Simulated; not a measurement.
# H on Al (001)

This session takes Al and sets out to find where and how strongly H adsorbs.

Program: an electronic-structure code. Level of theory: DFT PBEsol, scalar-relativistic, plane waves, PAW. These are calculated values, not measurements.

2 further runs of the same task are left out: 2 set aside as unsound or not needed.

## 1. The system as given

It takes space group P3m1 (No. 156, trigonal). The conventional cell has a = 2.836 Å, b = 2.836 Å, c = 35.644 Å, α = 90.00°, β = 90.00°, γ = 120.00°. Al (site symmetry 3m) has 9 Al at 2.84 to 2.85 Å as nearest neighbours. Around Al (site symmetry 3m) lie 12 Al at 2.84 to 2.85 Å. Around Al (site symmetry 3m) lie 12 Al at 2.83 to 2.85 Å. Al (site symmetry 3m) has 12 Al at 2.83 to 2.84 Å as nearest neighbours. Al (site symmetry 3m) has 12 Al at 2.83 to 2.86 Å as nearest neighbours. Al (site symmetry 3m) has 12 Al at 2.84 to 2.86 Å as nearest neighbours. Al (site symmetry 3m) has 12 Al at 2.84 to 2.87 Å as nearest neighbours. Only part of the 9 independent sites is listed.

Structure file:

```cif
data_structure
_symmetry_space_group_name_H-M 'P3m1'
_symmetry_Int_Tables_number 156
_cell_length_a 2.8363
_cell_length_b 2.8363
_cell_length_c 35.6443
_cell_angle_alpha 90.000
_cell_angle_beta 90.000
_cell_angle_gamma 120.000
_cell_volume 248.32
loop_
_atom_site_label
_atom_site_type_symbol
_atom_site_symmetry_multiplicity
_atom_site_Wyckoff_symbol
_atom_site_fract_x
_atom_site_fract_y
_atom_site_fract_z
_atom_site_occupancy
Al1 Al 1 b 0.33333 0.66667 0.23847 1
Al2 Al 1 a 0.00000 0.00000 0.30385 1
Al3 Al 1 c 0.66667 0.33333 0.36923 1
Al4 Al 1 a 0.00000 0.00000 0.43462 1
Al5 Al 1 b 0.33333 0.66667 0.49945 1
Al6 Al 1 a 0.00000 0.00000 0.56426 1
Al7 Al 1 c 0.66667 0.33333 0.63010 1
Al8 Al 1 a 0.00000 0.00000 0.69533 1
Al9 Al 1 b 0.33333 0.66667 0.76137 1
```

Miller indices refer to the conventional cell of the relaxed bulk, P6_3/mmc (No. 194): a = 2.836 Å, b = 2.836 Å, c = 9.322 Å, α = 90.00°, β = 90.00°, γ = 120.00°.

This (001) slab, 18.6 Å thick as cut, with 17 Å of vacuum; its outer planes are Al (top) and Al (bottom), was relaxed beforehand with its lower half held: -4720.0105 eV, work function 4.13 eV.

## 2. H at the top (Al) site

The input, input.yaml:

```yaml
crystal:
  lattice:
    - [2.8362844918, 0.0, 0.0]
    - [-1.4181422459, 2.4562944222, 0.0]
    - [0.0, 0.0, 37.6442989127]
  atoms:
    - { symbol: Al, position: [0.3333333333, 0.6666666667, 0.2257978033] }
    - { symbol: Al, position: [0.0, 0.0, 0.2877072405] }
    - { symbol: Al, position: [0.6666666667, 0.3333333333, 0.3496166779] }
    - { symbol: Al, position: [0.0, 0.0, 0.4115261152] }
    - { symbol: Al, position: [0.3333333333, 0.6666666667, 0.4729161241] }
    - { symbol: Al, position: [0.0, 0.0, 0.5342805567] }
    - { symbol: Al, position: [0.6666666667, 0.3333333333, 0.5966221361] }
    - { symbol: Al, position: [0.0, 0.0, 0.6583877017] }
    - { symbol: Al, position: [0.3333333333, 0.6666666667, 0.7209215678] }
    - { symbol: H, position: [0.3333333333, 0.6666666667, 0.7618308169] }
basis:
  ecutwfc: 420
kpoints:
  mp_grid: { grid: [12, 12, 1] }
hamiltonian:
  xc: pbesol
scf:
  occupations: { method: gaussian, width: 0.1 }
output:
  forces: true
  eigenvalues: true
  write_density: true
  write_potential: true
  elf: true
  volumetric_format: npy
relax:
  adjacent_minimum: "off"
  f_tol: 0.03
  max_steps: 70
  constraints: [{ sites: [0, 1, 2, 3] }]
efield:
  axis: 3
  dipole_correction: true
  ramp_width: 0.04
```

Started as:

```bash
$ dft run input.yaml --threads 1 --pin off --max-ram 2560MiB --backend cpu --events-out ev --progress --plain --runs-dir out
```

The program printed:

```text
Warning: RAYON_NUM_THREADS=1 ignored (pool sized by the plan → 1); use --threads N
Engine: dft, x86_64-unknown-linux-gnu
Pseudopotentials: kind: paw
Pseudopotential: Al, paw, valence charge 3, recommended cutoff 420 eV (normal), Al.paw
Pseudopotential: H, paw, valence charge 1, recommended cutoff 420 eV (normal), H.paw
Functional definition: PBEsol
  exchange = pbesol_x
  correlation = pbesol_c
Crystal: 10 atoms, lattice volume = 262.258 Å³
Basis set: ecut = 420 eV, 5189 PW (Γ), exchange–correlation on 40×40×512 points (8 copies of the dense FFT grid, shifted against one another)
Bands: 24, of which v1, the nominal top of the filled ones, is band 14 counted from 1 (13 counted from 0)
Symmetry: 6 space group operations
Space group: P3m1 (ITA 156), of the structure as read, at distance tolerance 6.4e-5 Å
k-points: 19 of 144 (time reversal used)
Non-local potential: Al, projectors of the file, l = 0: 2, l = 1: 2, l = 2: 1
Non-local potential: H, projectors of the file, l = 0: 2, l = 1: 1
PAW form: soft (Blöchl's): semilocal exchange-correlation on the pseudo side does not see the compensation charge
PAW frozen core: Al, regenerated for the run's functional, and the local potential with it (the file was generated under x = pbe(κ = 0.804, μ = 0.2195149727645171), c = pbe(β = 0.06672455060314922))
PAW one-centre angular grid: Al, 110 points (default); XC on 64 Gauss nodes
PAW one-centre angular grid: H, 110 points (default); XC on 64 Gauss nodes
Initial density: superposition of atomic densities (neutral atoms: chi_scale 0, normalization atom), corrected by the library's trained network
Initial wavefunctions: pseudopotential atomic-orbital guess
Functional: x = pbesol(κ = 0.804, μ = 0.12345679012345678), c = pbesol(β = 0.046)
SCF iter   1: F=—  HF=-4735.288697 eV  |F-HF|=—  |Δ(HF+E_count)|=         —  Δρ=4.34e-3  dr2=3.66e0  ethr=1.77e-3  p=-0.076 e·Å  D=-5.23e-2 V/Å  ΔV_dip=1.97 eV  dr2_dipole=2.11e0  V_vac-E_F(+/−)=6.04/4.07 eV  ⟨swp⟩=11.6  Hψ=3553  notcnv=0  defer=1
efield: sawtooth ramp at fractional position 0.9738 (placed from the atoms, in the widest stretch of the axis that holds none; the zero of the levels goes with the place), width 0.0400; the density the first Hamiltonian is built on has a dipole p = -0.076 e·Å; the dipole correction subtracts the counter field D = -5.23e-2 V/Å, which shifts the + side's vacuum level by +1.97 eV against the − side's; the planar-averaged density in the ramp window peaks in size at 1.2e-5 e/Å³
preconditioner: auto → LDOS  [metal: Δε(μ)=0.045 eV  Ē_g=7.207 eV  σ=0.100 eV  W_gap=0.24  n_scr=22 (ndim 8)  ℏωp=12.1 eV  f_vac=0.369  D(μ)=3.83/eV (n_scr^D=18)  β→1.0]
SCF iter   2: F=—  HF=-4735.237227 eV  |F-HF|=—  |Δ(HF+E_count)|=   5.15e-2  Δρ=1.23e-3  dr2=3.86e-2  ethr=1.77e-3  p=-0.065 e·Å  D=-4.51e-2 V/Å  ΔV_dip=1.70 eV  dr2_dipole=3.43e-2  V_vac-E_F(+/−)=5.78/4.08 eV  ⟨swp⟩=1.4  Hψ=635  notcnv=0  defer=24
SCF iter   3: F=—  HF=-4735.236132 eV  |F-HF|=—  |Δ(HF+E_count)|=   1.09e-3  Δρ=3.93e-4  dr2=6.44e-3  ethr=1.38e-4  p=-0.063 e·Å  D=-4.35e-2 V/Å  ΔV_dip=1.64 eV  dr2_dipole=4.78e-3  V_vac-E_F(+/−)=5.72/4.09 eV  ⟨swp⟩=1.6  Hψ=490  notcnv=0  defer=32
SCF iter   4: F=—  HF=-4735.236012 eV  |F-HF|=—  |Δ(HF+E_count)|=   1.20e-4  Δρ=9.96e-5  dr2=1.64e-4  ethr=2.30e-5  p=-0.062 e·Å  D=-4.31e-2 V/Å  ΔV_dip=1.62 eV  dr2_dipole=4.50e-6  V_vac-E_F(+/−)=5.71/4.08 eV  ⟨swp⟩=1.8  Hψ=550  notcnv=0  defer=32
iter 5 did not close the SCF: its close was put off for the readings that it lacked (scf_convergence_deferred on its scf_iter line)
SCF iter   5: F=-4735.236015 eV  HF=-4735.236020 eV  |F-HF|=5.59e-6  |Δ(HF+E_count)|=   8.09e-6  Δρ=2.02e-5  dr2=8.46e-6  ethr=5.85e-7  p=-0.062 e·Å  D=-4.29e-2 V/Å  ΔV_dip=1.62 eV  dr2_dipole=9.39e-8  V_vac-E_F(+/−)=5.70/4.09 eV  ⟨swp⟩=2.4  Hψ=648  notcnv=0  defer=32
SCF iter   6: F=-4735.236022 eV  HF=-4735.236023 eV  |F-HF|=1.34e-7  |Δ(HF+E_count)|=   2.39e-6  Δρ=4.13e-6  dr2=2.56e-7  ethr=3.02e-8  p=-0.062 e·Å  D=-4.29e-2 V/Å  ΔV_dip=1.61 eV  dr2_dipole=1.04e-8  V_vac-E_F(+/−)=5.70/4.09 eV  ⟨swp⟩=22.5  Hψ=5037  notcnv=0
SCF 1 converged in 6 iterations: F = -4735.236022 eV  dr2 = 2.56e-7
relax step   1: F+E_penalty+E_count = -4735.23602242 eV  Δ(F+E_penalty+E_count) = +0.000e0 eV  max|allowed force component| = 1.190e0 eV/Å  Δτ_max = 0.0000 Å  (6 SCF iters, dr2 threshold 2.25e-5 eV, accepted)
Initial density: handed on by an earlier stage of this run
Initial wavefunctions: those handed on with the density
iter 1 solved again at ethr=4.87e-4 eV; its pass at ethr=3.10e-3 eV (dr2=1.36e-1 eV) is discarded
SCF iter   1: F=—  HF=-4735.300077 eV  |F-HF|=—  |Δ(HF+E_count)|=         —  Δρ=4.73e-3  dr2=2.12e-1  ethr=4.87e-4  p=-0.062 e·Å  D=-4.29e-2 V/Å  ΔV_dip=1.61 eV  dr2_dipole=4.35e-2  V_vac-E_F(+/−)=5.70/4.09 eV  ⟨swp⟩=1.8  Hψ=2128  notcnv=0  defer=50
efield: sawtooth ramp at fractional position 0.9738 (handed on by an earlier solve), width 0.0400; the density the first Hamiltonian is built on has a dipole p = -0.062 e·Å; the dipole correction subtracts the counter field D = -4.29e-2 V/Å, which shifts the + side's vacuum level by +1.61 eV against the − side's; the planar-averaged density in the ramp window peaks in size at 1.4e-6 e/Å³
eigensolver tolerance schedule calibrated: the retry pair's looser diagonalisation under-reported the residual by θ = 0.36 (0.44/decade); ethr = c·dr2/N_el runs at the constant in force after the calibration composes with the one it found (an armed cap, an earlier calibration), c = 5.1e-3
preconditioner: auto → LDOS  [metal: Δε(μ)=0.066 eV  Ē_g=7.225 eV  σ=0.100 eV  W_gap=0.35  n_scr=22 (ndim 8)  ℏωp=12.1 eV  f_vac=0.373  D(μ)=3.35/eV (n_scr^D=18)  β→1.0]
SCF iter   2: F=—  HF=-4735.282343 eV  |F-HF|=—  |Δ(HF+E_count)|=   1.77e-2  Δρ=1.36e-3  dr2=8.32e-2  ethr=3.86e-5  p=-0.060 e·Å  D=-4.12e-2 V/Å  ΔV_dip=1.55 eV  dr2_dipole=4.42e-2  V_vac-E_F(+/−)=5.62/4.06 eV  ⟨swp⟩=3.4  Hψ=988  notcnv=0  defer=50
SCF iter   3: F=—  HF=-4735.279634 eV  |F-HF|=—  |Δ(HF+E_count)|=   2.71e-3  Δρ=4.38e-4  dr2=1.39e-3  ethr=1.52e-5  p=-0.061 e·Å  D=-4.23e-2 V/Å  ΔV_dip=1.59 eV  dr2_dipole=3.86e-4  V_vac-E_F(+/−)=5.66/4.07 eV  ⟨swp⟩=2.3  Hψ=728  notcnv=0  defer=50
SCF iter   4: F=—  HF=-4735.279564 eV  |F-HF|=—  |Δ(HF+E_count)|=   6.99e-5  Δρ=1.84e-4  dr2=5.33e-4  ethr=2.53e-7  p=-0.062 e·Å  D=-4.25e-2 V/Å  ΔV_dip=1.60 eV  dr2_dipole=1.72e-4  V_vac-E_F(+/−)=5.66/4.06 eV  ⟨swp⟩=3.3  Hψ=1009  notcnv=0  defer=50
SCF iter   5: F=-4735.279519 eV  HF=-4735.279518 eV  |F-HF|=8.49e-7  |Δ(HF+E_count)|=   4.56e-5  Δρ=2.28e-5  dr2=1.95e-6  ethr=1.61e-8  p=-0.062 e·Å  D=-4.26e-2 V/Å  ΔV_dip=1.60 eV  dr2_dipole=2.05e-7  V_vac-E_F(+/−)=5.67/4.06 eV  ⟨swp⟩=22.4  Hψ=5307  notcnv=0
SCF 2 converged in 5 iterations: F = -4735.279519 eV  dr2 = 1.95e-6
relax step   2: F+E_penalty+E_count = -4735.27951918 eV  Δ(F+E_penalty+E_count) = -4.350e-2 eV  max|allowed force component| = 2.362e-1 eV/Å  Δτ_max = 0.1250 Å  (5 SCF iters, dr2 threshold 8.84e-5 eV, accepted)
SCF iter   1: F=—  HF=-4735.284499 eV  |F-HF|=—  |Δ(HF+E_count)|=         —  Δρ=1.14e-3  dr2=2.88e-2  ethr=1.42e-3  p=-0.062 e·Å  D=-4.26e-2 V/Å  ΔV_dip=1.60 eV  dr2_dipole=3.14e-3  V_vac-E_F(+/−)=5.67/4.07 eV  ⟨swp⟩=2.7  Hψ=1104  notcnv=0  defer=47
efield: sawtooth ramp at fractional position 0.9738 (handed on by an earlier solve), width 0.0400; the density the first Hamiltonian is built on has a dipole p = -0.062 e·Å; the dipole correction subtracts the counter field D = -4.26e-2 V/Å, which shifts the + side's vacuum level by +1.60 eV against the − side's; the planar-averaged density in the ramp window peaks in size at 2.1e-6 e/Å³
preconditioner: auto → LDOS  [metal: Δε(μ)=0.059 eV  Ē_g=7.224 eV  σ=0.100 eV  W_gap=0.32  n_scr=22 (ndim 8)  ℏωp=12.1 eV  f_vac=0.371  D(μ)=3.52/eV (n_scr^D=18)  β→1.0]
SCF iter   2: F=—  HF=-4735.283256 eV  |F-HF|=—  |Δ(HF+E_count)|=   1.24e-3  Δρ=2.75e-4  dr2=7.20e-4  ethr=1.03e-4  p=-0.063 e·Å  D=-4.31e-2 V/Å  ΔV_dip=1.62 eV  dr2_dipole=9.28e-8  V_vac-E_F(+/−)=5.69/4.06 eV  ⟨swp⟩=1.7  Hψ=701  notcnv=0  defer=47
SCF iter   3: F=—  HF=-4735.283084 eV  |F-HF|=—  |Δ(HF+E_count)|=   1.72e-4  Δρ=1.13e-4  dr2=2.31e-4  ethr=2.57e-6  p=-0.063 e·Å  D=-4.34e-2 V/Å  ΔV_dip=1.63 eV  dr2_dipole=3.39e-5  V_vac-E_F(+/−)=5.69/4.06 eV  ⟨swp⟩=2.6  Hψ=794  notcnv=0  defer=47
SCF iter   4: F=—  HF=-4735.283067 eV  |F-HF|=—  |Δ(HF+E_count)|=   1.72e-5  Δρ=4.12e-5  dr2=2.90e-5  ethr=8.26e-7  p=-0.063 e·Å  D=-4.34e-2 V/Å  ΔV_dip=1.63 eV  dr2_dipole=7.42e-7  V_vac-E_F(+/−)=5.70/4.06 eV  ⟨swp⟩=1.3  Hψ=478  notcnv=0  defer=47
iter 5 did not close the SCF: its close was put off until two iterations running show no level that it waits for move by more than its bar (scf_convergence_deferred on its scf_iter line)
SCF iter   5: F=-4735.283065 eV  HF=-4735.283066 eV  |F-HF|=1.63e-6  |Δ(HF+E_count)|=   2.79e-7  Δρ=6.36e-6  dr2=1.30e-6  ethr=1.24e-8  p=-0.063 e·Å  D=-4.34e-2 V/Å  ΔV_dip=1.64 eV  dr2_dipole=6.25e-7  V_vac-E_F(+/−)=5.70/4.06 eV  ⟨swp⟩=20.6  Hψ=4999  notcnv=0
SCF iter   6: F=-4735.283066 eV  HF=-4735.283067 eV  |F-HF|=1.63e-7  |Δ(HF+E_count)|=   1.71e-7  Δρ=1.15e-6  dr2=1.01e-7  ethr=4.65e-9  p=-0.063 e·Å  D=-4.34e-2 V/Å  ΔV_dip=1.63 eV  dr2_dipole=8.91e-8  V_vac-E_F(+/−)=5.70/4.06 eV  ⟨swp⟩=12.0  Hψ=3385  notcnv=0
SCF 3 converged in 6 iterations: F = -4735.283066 eV  dr2 = 1.01e-7
relax step   3: F+E_penalty+E_count = -4735.28306648 eV  Δ(F+E_penalty+E_count) = -3.547e-3 eV  max|allowed force component| = 1.294e-2 eV/Å  Δτ_max = 0.0440 Å  (6 SCF iters, dr2 threshold 3.49e-6 eV, accepted)
iter 1 solved again at ethr=3.29e-10 eV; its pass at ethr=3.10e-3 eV (dr2=9.21e-8 eV) is discarded
SCF iter   1: F=—  HF=-4735.283031 eV  |F-HF|=—  |Δ(HF+E_count)|=         —  Δρ=2.12e-6  dr2=9.25e-8  ethr=3.29e-10  p=-0.063 e·Å  D=-4.34e-2 V/Å  ΔV_dip=1.63 eV  dr2_dipole=6.18e-8  V_vac-E_F(+/−)=5.70/4.06 eV  ⟨swp⟩=1.0  Hψ=1368  notcnv=0
efield: sawtooth ramp at fractional position 0.9738 (handed on by an earlier solve), width 0.0400; the density the first Hamiltonian is built on has a dipole p = -0.063 e·Å; the dipole correction subtracts the counter field D = -4.34e-2 V/Å, which shifts the + side's vacuum level by +1.63 eV against the − side's; the planar-averaged density in the ramp window peaks in size at 1.8e-6 e/Å³
preconditioner: auto → LDOS  [metal: Δε(μ)=0.063 eV  Ē_g=7.224 eV  σ=0.100 eV  W_gap=0.34  n_scr=22 (ndim 8)  ℏωp=12.1 eV  f_vac=0.371  D(μ)=3.49/eV (n_scr^D=18)  β→1.0]
SCF iter   2: F=-4735.283067 eV  HF=-4735.283067 eV  |F-HF|=2.64e-8  |Δ(HF+E_count)|=   3.60e-5  Δρ=2.02e-6  dr2=2.81e-8  ethr=3.29e-10  p=-0.063 e·Å  D=-4.34e-2 V/Å  ΔV_dip=1.63 eV  dr2_dipole=8.99e-9  V_vac-E_F(+/−)=5.70/4.06 eV  ⟨swp⟩=13.3  Hψ=3746  notcnv=0
SCF 4 converged in 2 iterations: F = -4735.283067 eV  dr2 = 2.81e-8
relax step   4: F+E_penalty+E_count = -4735.28306664 eV  Δ(F+E_penalty+E_count) = -1.582e-7 eV  max|allowed force component| = 1.298e-2 eV/Å  Δτ_max = 0.0000 Å  (2 SCF iters, accepted)
WARN: The output density's exchange-correlation potential varies sharply where the density is thin. Do not read a vacuum level from v_tot or v_xc, or from such a field of the output density. On a cell that repeats whose density bears no net charge and no dipole along the vacuum's axis use v_es (v_loc + v_h of the components); under efield.dipole_correction with no amplitude use v_es + v_field, which holds any external_charges[].barrier, or the levels of the report's work_function block, which leave it out; under a non-zero efield.amplitude the vacuum is tilted and has no level; on a cell that repeats and bears such a dipole with no correction it is tilted too, and efield.dipole_correction with no amplitude gives each side of its ramp a level where efield: is served; in a cell that repeats whose density bears a net charge (total_charge, or a fill off its count) it is curved and has none; of a slab under crystal.periodic whose density bears no net charge use v_es, which has a level on each side, short of where the two are joined; of another it falls or rises all the way out and has none; of a slab beside external_charges read slab_vacuum_level instead, which it has where they leave it neutral. The grid or the basis barely resolves most such structure, and the values can differ between equally converged runs; as a rule a tighter scf.convergence.dr2_threshold does not remove it. Where the density itself ripples (under the LDA too) a higher basis.ecutwfc lessens it. The files hold the spikes' plane waves up to the density's cutoff. Files: v_tot_of_output_density and the like, and their columns of v_z.tsv (output.write_potential); v_xc_of_output_density and the like, and their columns of v_comp_z.tsv (output.write_potential_components). Measured: with its Gaussian average of σ = 0.25 Å subtracted twice, the exchange-correlation potential is over 0.1 eV at 2 of the grid points where the equally averaged density (valence and model cores) is under 1e-3 e/Å³, and 0.184 eV at the most among them, at an averaged density of 1.6e-8 e/Å³. See output.write_potential in the manual, Limitations
SCF converged after 2 iterations
Free energy (F): -4735.283067 eV
Harris-Foulkes:  -4735.283067 eV  (|F-HF|=2.64e-8)
Internal energy: -4735.265638 eV  (E = F + TS)
E sigma→0 (E₀):  -4735.274352 eV
Entropy (-TS):   -0.017429 eV (-1.743 meV/atom)
Fermi energy:    2.352515 eV
Dipole field:    D = -0.043313 V/Å  (p = -0.062775 e·Å, saw-weighted, corrected)
Work function:   Φ+ = 5.6937 eV   Φ− = 4.0632 eV
Levels:          The Fermi level and band energies are counted from a zero that moves with the ramp; work functions are not
--- Per-component energies (eV) ---
  E_band       = -55.663067
  E_kinetic    = 218.988251
  E_local      = -11557.463363  (includes V_loc(G=0)·N_el)
  E_nonlocal   = 95.797331
  E_hartree    = 5746.926045
  E_xc         = -362.715519
  E_vxc        = -272.856892  (∫ρ·V_xc dr)
  E_paw        = -4093.246527  (= ΣΔE_a)
  E_vpaw       = -33.470699  (= ΣTr[D̂ρ^β])
  E_aug_tail   = -0.001105  (compensation charges beyond the density's cutoff)
  E_efield     = 0.001360  (sawtooth field / dipole correction)
  E_vefield    = -0.509507  (∫n·V_field dr)
  E_ewald      = 5216.275639
  E_core_change = 0.172251  (= ΣΔE_core)
  E_smearing   = -0.017429  (= −TS)
  E_closure    = 0.000000  (closes the sum)
  Σ components = -4735.283067   (vs F -4735.283067, Δ=0.00e0)
--- Forces (eV/Å), atoms counted from 1 ---
  atom   1  Al     0.00000000     0.00000000     0.04135765
  atom   2  Al     0.00000000    -0.00000000     0.04698994
  atom   3  Al     0.00000000    -0.00000000     0.00593477
  atom   4  Al    -0.00000000    -0.00000000    -0.08499379
  atom   5  Al     0.00000000     0.00000000    -0.00599790
  atom   6  Al     0.00000000     0.00000000    -0.00714928
  atom   7  Al     0.00000000    -0.00000000     0.00309391
  atom   8  Al     0.00000000     0.00000000    -0.00337675
  atom   9  Al     0.00000000     0.00000000    -0.00879353
  atom  10  H      0.00000000     0.00000000     0.01297910
  max |Σ_I F_I| component: 4.41e-5 eV/Å
--- Band table (eV; the first three rows and the last of 19) ---
  k-point 0: bands = ["-8.8426", "-8.5852", "-8.2395", "-7.6981", "-7.0176", "-6.2063", "-5.2676", "-4.2735", "-3.1582", "-2.0338", "-0.6344", "0.7785", "2.2839", "3.8170", "5.2901", "6.3321", "7.0712", "7.8016", "8.0461", "9.1625", "9.2926", "10.7367", "11.0352", "12.5732"]
  k-point 1: bands = ["-8.6726", "-8.4155", "-8.0703", "-7.5295", "-6.8500", "-6.0398", "-5.1028", "-4.1110", "-2.9990", "-1.8782", "-0.4801", "0.9295", "2.4313", "3.9620", "5.4355", "6.4900", "7.2277", "7.9541", "8.1958", "9.2885", "9.4235", "10.5785", "10.6777", "10.8403"]
  k-point 2: bands = ["-8.1639", "-7.9077", "-7.5638", "-7.0251", "-6.3484", "-5.5417", "-4.6103", "-3.6260", "-2.5251", "-1.4137", "-0.0233", "1.3739", "2.8598", "4.3741", "5.8158", "6.9243", "7.4053", "7.5811", "7.8003", "7.9807", "8.4584", "8.5401", "8.7590", "9.0576"]
  k-point 18: bands = ["-1.0098", "-0.9371", "-0.8810", "-0.7506", "-0.7415", "-0.6333", "-0.4646", "-0.4282", "-0.3655", "-0.0548", "0.0737", "0.1597", "0.3452", "0.3515", "1.1842", "1.3095", "1.7148", "1.8481", "1.8702", "2.1782", "2.7869", "3.5475", "3.8309", "4.0519"]
--- Relaxed structure (4 steps of the walk, 4 accepted, 0 SCFs on fresh bases) ---
  F+E_penalty+E_count = -4735.28306664 eV   max|allowed force component| = 1.298e-2 eV/Å
  atoms:
    - { symbol: Al, position: [0.33333333333333326, 0.6666666666666665, 0.22579780329999993] }
    - { symbol: Al, position: [-1.480297366145334e-17, -3.330669073907781e-17, 0.28770724049999996] }
    - { symbol: Al, position: [0.6666666666666667, 0.33333333333333326, 0.34961667789999995] }
    - { symbol: Al, position: [-1.480297366145334e-17, -3.330669073907781e-17, 0.41152611519999993] }
    - { symbol: Al, position: [0.33333333333333326, 0.6666666666666665, 0.4728050852327892] }
    - { symbol: Al, position: [-1.5992141959214604e-17, -3.3646453109866745e-17, 0.5336815005761545] }
    - { symbol: Al, position: [0.6666666666666667, 0.33333333333333326, 0.5955905540235541] }
    - { symbol: Al, position: [-1.679510178707959e-17, -3.387587020354245e-17, 0.6573841460591477] }
    - { symbol: Al, position: [0.33333333333333326, 0.6666666666666665, 0.716904216031878] }
    - { symbol: H, position: [0.33333333333333326, 0.6666666666666665, 0.7596073040979022] }
```

Wall time 1.9 min (1 thread of Intel Xeon at 2.50GHz (Skylake/Cascade Lake), shared host); peak memory 0.47 GiB.

Step by step:

```csv
step,E - E(step 1) (eV/cell),largest force component (eV/Å)
1,0.0000,1.1895
2,-0.0435,0.2362
3,-0.0470,0.0129
4,-0.0470,0.0130
```

Step 1 is the start.

A dipole layer in the vacuum cancels the field that periodic copies would set up if the slab's two faces differ.

Atoms 1, 2, 3, 4, counted from 1, stay fixed.

This gives work function 5.69 eV (top face), 4.06 eV (bottom face); dipole along +c -0.063 e·Å per cell.

Density in a lattice plane of the grid's cell (edges 2.84 and 37.64 Å, at 0.667 of the third edge), which holds Al and H.

Values in e/Å³, 12 rows by 6 columns:
```
0.00 0.00 0.00 0.00 0.00 0.00
0.00 0.00 0.00 0.00 0.00 0.00
0.13 0.46 1.00 0.46 0.13 0.07
0.22 0.22 0.20 0.22 0.22 0.20
0.21 0.18 0.16 0.18 0.21 0.21
0.19 0.22 0.22 0.22 0.19 0.17
0.22 0.21 0.19 0.21 0.22 0.20
0.20 0.16 0.15 0.16 0.20 0.22
0.18 0.21 0.21 0.21 0.18 0.17
0.01 0.01 0.01 0.01 0.01 0.01
0.00 0.00 0.00 0.00 0.00 0.00
0.00 0.00 0.00 0.00 0.00 0.00
```
Columns run along the first of these edges and rows up along the second, over one cell in 6 and 12 even steps from the bottom left corner. Atoms in the plane (fractional): Al at (0.33, 0.23), Al at (0.33, 0.47), Al at (0.33, 0.72), H at (0.33, 0.76).

ELF in the same plane.

Ten even steps from ' ' (0.00) to '@' (1.00):
```
            
            
            
  --##--    
++@@@@@@++..
**--..--****
**++==++**++
****++****++
++==--==++**
++******++==
++**++**++==
++======++**
****++****==
++==--==++**
++++++++++==
**********++
            
            
            
            
```
Columns run along the first of these edges and rows up along the second, over one cell in 6 and 20 even steps from the bottom left corner. Atoms in the plane (fractional): Al at (0.33, 0.23), Al at (0.33, 0.47), Al at (0.33, 0.72), H at (0.33, 0.76).

Both are smooth fields of the valence electrons: close to the nuclei they are not physical.

The highest ELF values outside the cores: 1.00 at H; 0.76 beside Al, off the lines to its neighbours, 1.1 Å from Al; 0.65 on the Al–Al line, 1.2 Å from Al.

(Continued in part 2 of 4.)
